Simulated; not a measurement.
# CoNiO2: magnetic states

This session on CoNiO2 sets out to find which magnetic order is lowest.

Method: DFT PBE, scalar-relativistic, plane waves, PAW for the base; runs at other levels say so in their headings and inputs.

1 further run of the same task is left out (it didn't finish).

**1. Starting point**

The structure is tetragonal, space group P4/mmm (No. 123). The conventional cell has a = 3.014 Å, b = 3.014 Å, c = 4.222 Å, α = 90.00°, β = 90.00°, γ = 90.00°. Co (site symmetry 4/mmm) has 6 O at 2.11 to 2.13 Å as nearest neighbours. Ni (site symmetry 4/mmm) is surrounded by 6 O at 2.11 to 2.13 Å. O (site symmetry 4/mmm) has 2 Co at 2.11 Å and 4 Ni at 2.13 Å as nearest neighbours. O (site symmetry 4/mmm) has 2 Ni at 2.11 Å and 4 Co at 2.13 Å as nearest neighbours.

Structure file:

```
CELL_PARAMETERS angstrom
3.01433 0.00000 0.00000
0.00000 3.01433 0.00000
0.00000 0.00000 4.22229
ATOMIC_POSITIONS crystal
Co 0.50000 0.50000 0.50000
Ni 0.00000 0.00000 0.00000
O 0.50000 0.50000 0.00000
O 0.00000 0.00000 0.50000
```

The structure comes from the Materials Project (structure only); it is used as listed.

**2. The base input**

The input, input.yaml:

```yaml
crystal:
  lattice:
    - [3.014333, 0.0, 0.0]
    - [0.0, 3.014333, 0.0]
    - [0.0, 0.0, 4.222285]
  atoms:
    - { symbol: Co, position: [0.5, 0.5, 0.5], spin: 2.61 }
    - { symbol: Ni, position: [0.0, 0.0, 0.0], spin: 1.59 }
    - { symbol: O, position: [0.5, 0.5, 0.0], spin: 0.31 }
    - { symbol: O, position: [0.0, 0.0, 0.5], spin: 0.3 }
basis:
  ecutwfc: 420
kpoints:
  mp_grid: { grid: [14, 14, 10] }
hamiltonian:
  xc: pbe
scf:
  occupations: { method: gaussian, width: 0.1 }
output:
  forces: true
  stress: true
  eigenvalues: true
  populations: true
magnetization:
  spin_polarized: true
```

Its results, from an earlier run: -3024.4283 eV/atom at zero smearing, pressure -2.39 GPa, largest force 0.000 eV/Å, no gap on the mesh, site moments Co +2.34, Ni +1.48, O +0.28, O +0.30 μB, in 31 SCF cycles and 2.7 min.

**3. Magnetic start with U = 1 eV: ferromagnetic**

The input, input.yaml:

```yaml
crystal:
  lattice:
    - [3.014333, 0.0, 0.0]
    - [0.0, 3.014333, 0.0]
    - [0.0, 0.0, 4.222285]
  atoms:
    - { symbol: Co, position: [0.5, 0.5, 0.5], spin: 3.0 }
    - { symbol: Ni, position: [0.0, 0.0, 0.0], spin: 2.0 }
    - { symbol: O, position: [0.5, 0.5, 0.0] }
    - { symbol: O, position: [0.0, 0.0, 0.5] }
basis:
  ecutwfc: 420
kpoints:
  mp_grid: { grid: [14, 14, 10] }
hamiltonian:
  xc: pbe
  hubbard:
    sites:
      - { species: Co, l: d, u_eff: 1.0 }
      - { species: Ni, l: d, u_eff: 1.0 }
scf:
  occupations: { method: gaussian, width: 0.05 }
output:
  forces: true
  stress: true
  eigenvalues: true
  populations: true
magnetization:
  spin_polarized: true
```

On the command line:

```bash
> dft run input.yaml --threads 1 --pin off --max-ram 2560MiB --backend cpu --events-out ev --progress --plain --runs-dir out
```

The program printed, cut to the lines that bear on the results:

```text
Warning: RAYON_NUM_THREADS=1 ignored (pool sized by the plan → 1); use --threads N
Co: projections on atomic orbitals take those of the free atom [Ne] 3s2 3p6 3d7 4s2, of charge +0.00 (hamiltonian.pseudopotentials.projection_atoms); the dataset's partial waves leave at most 1.4e-6 of an orbital's norm unspanned inside its sphere
Ni: projections on atomic orbitals take those of the free atom [Ne] 3s2 3p6 3d8 4s2, of charge +0.00 (hamiltonian.pseudopotentials.projection_atoms); the dataset's partial waves leave at most 1.6e-6 of an orbital's norm unspanned inside its sphere
O: projections on atomic orbitals take those of the free atom [He] 2s2 2p4, of charge +0.00 (hamiltonian.pseudopotentials.projection_atoms); the dataset's partial waves leave at most 1.9e-8 of an orbital's norm unspanned inside its sphere
[...]
Pseudopotentials: kind: paw
Pseudopotential: Co, paw, valence charge 17, recommended cutoff 420 eV (normal), Co.paw
Pseudopotential: Ni, paw, valence charge 18, recommended cutoff 420 eV (normal), Ni.paw
Pseudopotential: O, paw, valence charge 6, recommended cutoff 420 eV (normal), O.paw
Functional definition: PBE
[...]
Crystal: 4 atoms, lattice volume = 38.365 Å³
Basis set: ecut = 420 eV, 727 PW (Γ), exchange–correlation on 48×48×60 points (8 copies of the dense FFT grid, shifted against one another)
Bands: 32, of which v1, the nominal top of the filled ones, is band 24 counted from 1 (23 counted from 0)
[...]
SCF iter   3: F=-12097.152743 eV  HF=-12097.152743 eV  |F-HF|=9.94e-9  |Δ(HF+E_count)|=   1.98e-8  Δρ=2.30e-6 (↑2.30e-6 ↓2.17e-6)  dr2=1.06e-8  dr2_m=3.92e-10  M=4.630 μB ∫|m|=4.646 μB  ethr=2.92e-11  ⟨swp⟩=1.0  Hψ=113462  notcnv=0
[...]
SCF converged after 23 iterations
Magnetization: 4.6301 μB (25.8151 up, 21.1849 down)
Absolute magnetization: 4.6447 μB (∫|ρ↑−ρ↓|, with the PAW one-centre terms)
Spin contamination: 0.0204 ħ² per cell (⟨S²⟩ above its minimum at these occupations)
Per-site moments (μB) at R_I (Å): [(2.3158571760005926, 0.8708462812500001), (1.5920569912771403, 0.8708462812500001), (0.23722950633943768, 0.8708462812500001), (0.28310548187234147, 0.8708462812500001)]
Free energy (F): -12097.152743 eV
[...]
E sigma→0 (E₀):  -12097.152332 eV
Entropy (-TS):   -0.000822 eV (-0.205 meV/atom)
Fermi energy:    13.536413 eV
[...]
--- Forces (eV/Å), atoms counted from 1 ---
  atom   1  Co     0.00000000    -0.00000000     0.00000000
  atom   2  Ni     0.00000000     0.00000000     0.00000000
  atom   3  O      0.00000000    -0.00000000     0.00000000
  atom   4  O      0.00000000     0.00000000     0.00000000
[...]
--- Stress (GPa, compression-positive) ---
       -1.767143       0.000000       0.000000
        0.000000      -1.767143       0.000000
        0.000000       0.000000       3.344015
  P = ⅓ Tr σ = -0.0634 GPa (-0.634 kbar)
--- Band table (eV; the first three rows and the last of 432) ---
[...]
Occupation matrices written to <dir>
--- Löwdin populations: 4 sites ---
  site symbol       q [e]    m [muB]
     0     Co     15.9099     2.3913
     1     Ni     16.8966     1.5792
     2      O      6.9784     0.3029
     3      O      6.9824     0.3561
  spilling = 0.004950 (of n_electrons = 47.000000)
```

Run time: 2.3 min. Hardware: 1 thread of Arm Neoverse V1, shared host; peak memory 1.3 GiB.

Result: -3024.2881 eV/atom at zero smearing, pressure -0.06 GPa and no gap on the mesh. Site moments in spheres: Co +2.32, Ni +1.59, O +0.24, O +0.28 μB; cell moment 4.63 μB. The log warns that the count of filled bands differs between k-points.

**4. Magnetic start with U = 1 eV: ferrimagnetic in the cell, signs +-**

Edit input.yaml of step 3 so:

```diff
@@ -7,3 +7,3 @@
     - { symbol: Co, position: [0.5, 0.5, 0.5], spin: 3.0 }
-    - { symbol: Ni, position: [0.0, 0.0, 0.0], spin: 2.0 }
+    - { symbol: Ni, position: [0.0, 0.0, 0.0], spin: -2.0 }
     - { symbol: O, position: [0.5, 0.5, 0.0] }
@@ -27,2 +27,6 @@
   populations: true
+  write_density: true
+  write_potential: true
+  elf: true
+  volumetric_format: npy
 magnetization:
```

On the command line:

```bash
> dft run input.yaml --threads 1 --pin off --max-ram 2560MiB --backend cpu --events-out ev --progress --plain --runs-dir out
```

The program printed, cut to the lines that bear on the results:

```text
Warning: RAYON_NUM_THREADS=1 ignored (pool sized by the plan → 1); use --threads N
Co: projections on atomic orbitals take those of the free atom [Ne] 3s2 3p6 3d7 4s2, of charge +0.00 (hamiltonian.pseudopotentials.projection_atoms); the dataset's partial waves leave at most 1.4e-6 of an orbital's norm unspanned inside its sphere
Ni: projections on atomic orbitals take those of the free atom [Ne] 3s2 3p6 3d8 4s2, of charge +0.00 (hamiltonian.pseudopotentials.projection_atoms); the dataset's partial waves leave at most 1.6e-6 of an orbital's norm unspanned inside its sphere
O: projections on atomic orbitals take those of the free atom [He] 2s2 2p4, of charge +0.00 (hamiltonian.pseudopotentials.projection_atoms); the dataset's partial waves leave at most 1.9e-8 of an orbital's norm unspanned inside its sphere
[...]
Pseudopotentials: kind: paw
Pseudopotential: Co, paw, valence charge 17, recommended cutoff 420 eV (normal), Co.paw
Pseudopotential: Ni, paw, valence charge 18, recommended cutoff 420 eV (normal), Ni.paw
[...]
WARN: an SCF from ferromagnetic starting moments (-3.00, -2.00, 0.00, 0.00 Bohr magnetons, atom by atom) was not made, by what the run has read of turns of its moments that order reads lower: the deck asks for what bars it, or types moments that do (magnetization.spin_polarized, in the [...]
Per-site moments (μB) at R_I (Å): [(2.3090378657477126, 0.8708462812500001), (-1.5970045227889256, 0.8708462812500001), (-0.18364860264211325, 0.8708462812500001), (0.07433784004379959, 0.8708462812500001)]
Free energy (F): -12097.112222 eV
[...]
E sigma→0 (E₀):  -12097.111307 eV
Entropy (-TS):   -0.001831 eV (-0.458 meV/atom)
Fermi energy:    13.671978 eV
[...]
--- Forces (eV/Å), atoms counted from 1 ---
  atom   1  Co    -0.00000000    -0.00000000     0.00000000
  atom   2  Ni    -0.00000000     0.00000000     0.00000000
  atom   3  O      0.00000000     0.00000000     0.00000000
  atom   4  O     -0.00000000    -0.00000000     0.00000000
[...]
--- Stress (GPa, compression-positive) ---
       -1.901987       0.000000       0.000000
        0.000000      -1.901987       0.000000
        0.000000       0.000000       3.714926
  P = ⅓ Tr σ = -0.0297 GPa (-0.297 kbar)
--- Band table (eV; the first three rows and the last of 432) ---
[...]
Occupation matrices written to <dir>
--- Löwdin populations: 4 sites ---
  site symbol       q [e]    m [muB]
     0     Co     15.9110     2.3942
     1     Ni     16.8847    -1.5874
     2      O      6.9784    -0.2215
     3      O      6.9919     0.0941
  spilling = 0.004978 (of n_electrons = 47.000000)
```

Caution: the run may have ended on a state that is not the lowest.

Wall time 2.4 min (1 thread of Arm Neoverse V1, shared host); peak memory 1.3 GiB.

By site:

```csv
atom,moment in the atom's sphere (μB),Löwdin electrons
Co1,2.31,15.91
Ni2,-1.60,16.88
O3,-0.18,6.98
O4,0.07,6.99
```

The Löwdin counts miss 0.23 of the 47 electrons, which the atomic orbitals do not span, so they are no charges.

Density in a lattice plane of the grid's cell (edges 3.01 and 4.22 Å, at 0.000 of the third edge), which holds Ni and O.

Ten even steps from '0' (0.08 e/Å³) to '9' (60.88 e/Å³):
```
652100000000000125
211000000000000011
000000000000000000
000000000000000000
000000000000000000
000000000000000000
000000000000000000
000000000000000000
100000000000000000
110000000000000001
100000000000000000
000000000000000000
000000000000000000
000000000000000000
000000000000000000
000000000000000000
000000000000000000
211000000000000011
652100000000000125
973100000000000137
```
Columns run along the first of these edges and rows up along the second, over one cell in 18 and 20 even steps from the bottom left corner. Atoms in the plane (fractional): Ni at (0.00, 0.00), O at (0.00, 0.50).

ELF in the same plane.

Values, 12 rows by 8 columns:
```
0.47 0.42 0.25 0.09 0.07 0.09 0.25 0.42
0.15 0.19 0.15 0.08 0.05 0.08 0.15 0.19
0.21 0.18 0.12 0.06 0.05 0.06 0.12 0.18
0.78 0.70 0.40 0.11 0.06 0.11 0.40 0.70
0.68 0.80 0.70 0.21 0.08 0.21 0.70 0.80
0.23 0.71 0.77 0.27 0.09 0.27 0.77 0.71
0.68 0.80 0.70 0.21 0.08 0.21 0.70 0.80
0.78 0.70 0.40 0.11 0.06 0.11 0.40 0.70
0.21 0.18 0.12 0.06 0.05 0.06 0.12 0.18
0.15 0.19 0.15 0.08 0.05 0.08 0.15 0.19
0.47 0.42 0.25 0.09 0.07 0.09 0.25 0.42
0.73 0.49 0.25 0.09 0.07 0.09 0.25 0.49
```
Columns run along the first of these edges and rows up along the second, over one cell in 8 and 12 even steps from the bottom left corner. Atoms in the plane (fractional): Ni at (0.00, 0.00), O at (0.00, 0.50).

Both are smooth fields of the valence electrons: close to the nuclei they are not physical.

Spin density (up less down) in a lattice plane of the grid's cell (edges 3.01 and 4.22 Å, at 0.000 of the third edge), which holds Ni and O.

Values in e/Å³, 12 rows by 8 columns:
```
-3.09 -0.22  0.00  0.00  0.00  0.00  0.00 -0.22
-0.62 -0.11  0.00  0.00  0.00  0.00  0.00 -0.11
-0.05 -0.02  0.00  0.00  0.00  0.00  0.00 -0.02
-0.04 -0.01  0.00  0.00  0.00  0.00  0.00 -0.01
-0.20  0.02  0.01  0.00  0.00  0.00  0.01  0.02
 0.14  0.23  0.02  0.00  0.01  0.00  0.02  0.23
-0.20  0.02  0.01  0.00  0.00  0.00  0.01  0.02
-0.04 -0.01  0.00  0.00  0.00  0.00  0.00 -0.01
-0.05 -0.02  0.00  0.00  0.00  0.00  0.00 -0.02
-0.62 -0.11  0.00  0.00  0.00  0.00  0.00 -0.11
-3.09 -0.22  0.00  0.00  0.00  0.00  0.00 -0.22
-6.60 -1.53 -0.08 -0.01  0.00 -0.01 -0.08 -1.53
```
Columns run along the first of these edges and rows up along the second, over one cell in 8 and 12 even steps from the bottom left corner. Atoms in the plane (fractional): Ni at (0.00, 0.00), O at (0.00, 0.50).

Maxima of ELF outside the ion cores: 0.82 in the shell around O, 0.6 Å from O.

Result: -3024.2778 eV/atom at zero smearing, pressure -0.03 GPa and no gap on the mesh. Site moments in spheres: Co +2.31, Ni -1.60, O -0.18, O +0.07 μB; cell moment 0.68 μB. The log warns that the count of filled bands differs between k-points.

**5. The magnetic starts in order of energy with U = 1 eV**

All runs keep the base geometry. Signs run over the atoms with starting moments. Energies are extrapolated to zero smearing. Site moments are spin moments in atom-centred spheres that scale with the neighbour distance.

```csv
start,ends,energy above the lowest (meV/atom),site moments (μB),gap on the mesh (eV),pressure (GPa),CPU time
ferromagnetic,ferromagnetic,0.00,"Co +2.32, Ni +1.59, O +0.24, O +0.28",metal,-0.1,2.3 min
"ferrimagnetic in the cell, signs +-",ferrimagnetic,10.3,"Co +2.31, Ni -1.60, O -0.18, O +0.07",metal,0.0,2.4 min
```

**6. Magnetic start with U = 4 eV: no spin polarisation**

The input, input.yaml:

```yaml
crystal:
  lattice:
    - [3.014333, 0.0, 0.0]
    - [0.0, 3.014333, 0.0]
    - [0.0, 0.0, 4.222285]
  atoms:
    - { symbol: Co, position: [0.5, 0.5, 0.5] }
    - { symbol: Ni, position: [0.0, 0.0, 0.0] }
    - { symbol: O, position: [0.5, 0.5, 0.0] }
    - { symbol: O, position: [0.0, 0.0, 0.5] }
basis:
  ecutwfc: 420
kpoints:
  mp_grid: { grid: [14, 14, 10] }
hamiltonian:
  xc: pbe
  hubbard:
    sites:
      - { species: Co, l: d, u_eff: 4.0 }
      - { species: Ni, l: d, u_eff: 4.0 }
scf:
  occupations: { method: gaussian, width: 0.05 }
output:
  forces: true
  stress: true
  eigenvalues: true
```

On the command line:

```bash
> dft run input.yaml --threads 1 --pin off --max-ram 2560MiB --backend cpu --events-out ev --progress --plain --runs-dir out
```

The program printed, cut to the lines that bear on the results:

```text
Warning: RAYON_NUM_THREADS=1 ignored (pool sized by the plan → 1); use --threads N
Co: projections on atomic orbitals take those of the free atom [Ne] 3s2 3p6 3d7 4s2, of charge +0.00 (hamiltonian.pseudopotentials.projection_atoms); the dataset's partial waves leave at most 1.4e-6 of an orbital's norm unspanned inside its sphere
Ni: projections on atomic orbitals take those of the free atom [Ne] 3s2 3p6 3d8 4s2, of charge +0.00 (hamiltonian.pseudopotentials.projection_atoms); the dataset's partial waves leave at most 1.6e-6 of an orbital's norm unspanned inside its sphere
O: projections on atomic orbitals take those of the free atom [He] 2s2 2p4, of charge +0.00 (hamiltonian.pseudopotentials.projection_atoms); the dataset's partial waves leave at most 1.9e-8 of an orbital's norm unspanned inside its sphere
[...]
Pseudopotentials: kind: paw
[...]
SCF iter  25: F=-12093.207618 eV  HF=-12093.207618 eV  |F-HF|=4.27e-8  |Δ(HF+E_count)|=   1.70e-8  Δρ=1.42e-5  dr2=5.45e-8  ethr=2.13e-10  ⟨swp⟩=6.1  Hψ=25919  notcnv=0
[...]
SCF converged after 25 iterations
Free energy (F): -12093.207618 eV
[...]
E sigma→0 (E₀):  -12093.204730 eV
Entropy (-TS):   -0.005775 eV (-1.444 meV/atom)
Fermi energy:    13.513407 eV
[...]
--- Forces (eV/Å), atoms counted from 1 ---
  atom   1  Co     0.00000000     0.00000000     0.00000000
  atom   2  Ni    -0.00000000    -0.00000000     0.00000000
  atom   3  O     -0.00000000    -0.00000000     0.00000000
  atom   4  O     -0.00000000    -0.00000000     0.00000000
[...]
--- Stress (GPa, compression-positive) ---
      -11.417864       0.000000       0.000000
        0.000000     -11.417864       0.000000
        0.000000       0.000000     -17.234437
  P = ⅓ Tr σ = -13.3567 GPa (-133.567 kbar)
--- Band table (eV; the first three rows and the last of 216) ---
[...]
Occupation matrices written to <dir>
```

Wall time 43 s (1 thread of Arm Neoverse V1, shared host); peak memory 0.59 GiB.

Read-out: -3023.3012 eV/atom at zero smearing, pressure -13.36 GPa and no gap on the mesh. The log warns that the count of filled bands differs between k-points.

These runs hit the time limit and are left out: ferromagnetic.

**7. Outcome**

| quantity | value |
| --- | --- |
| lowest state with U = 1 eV | ferromagnetic; moments Co +2.32, Ni +1.59, O +0.24, O +0.28 μB; metal |
| no spin polarisation with U = 4 eV | pressure -13.4 GPa, no gap on the mesh |

**Reading.** Lowest with U = 1 eV: the ferromagnetic state (site moments Co +2.32, Ni +1.59, O +0.24, O +0.28 μB); the best ferrimagnetic state lies 10.3 meV/atom higher. The states are those that the runs reached from these starts; a lower one can exist. Other magnetic orders or occupations could lie lower; they were not searched in full. 
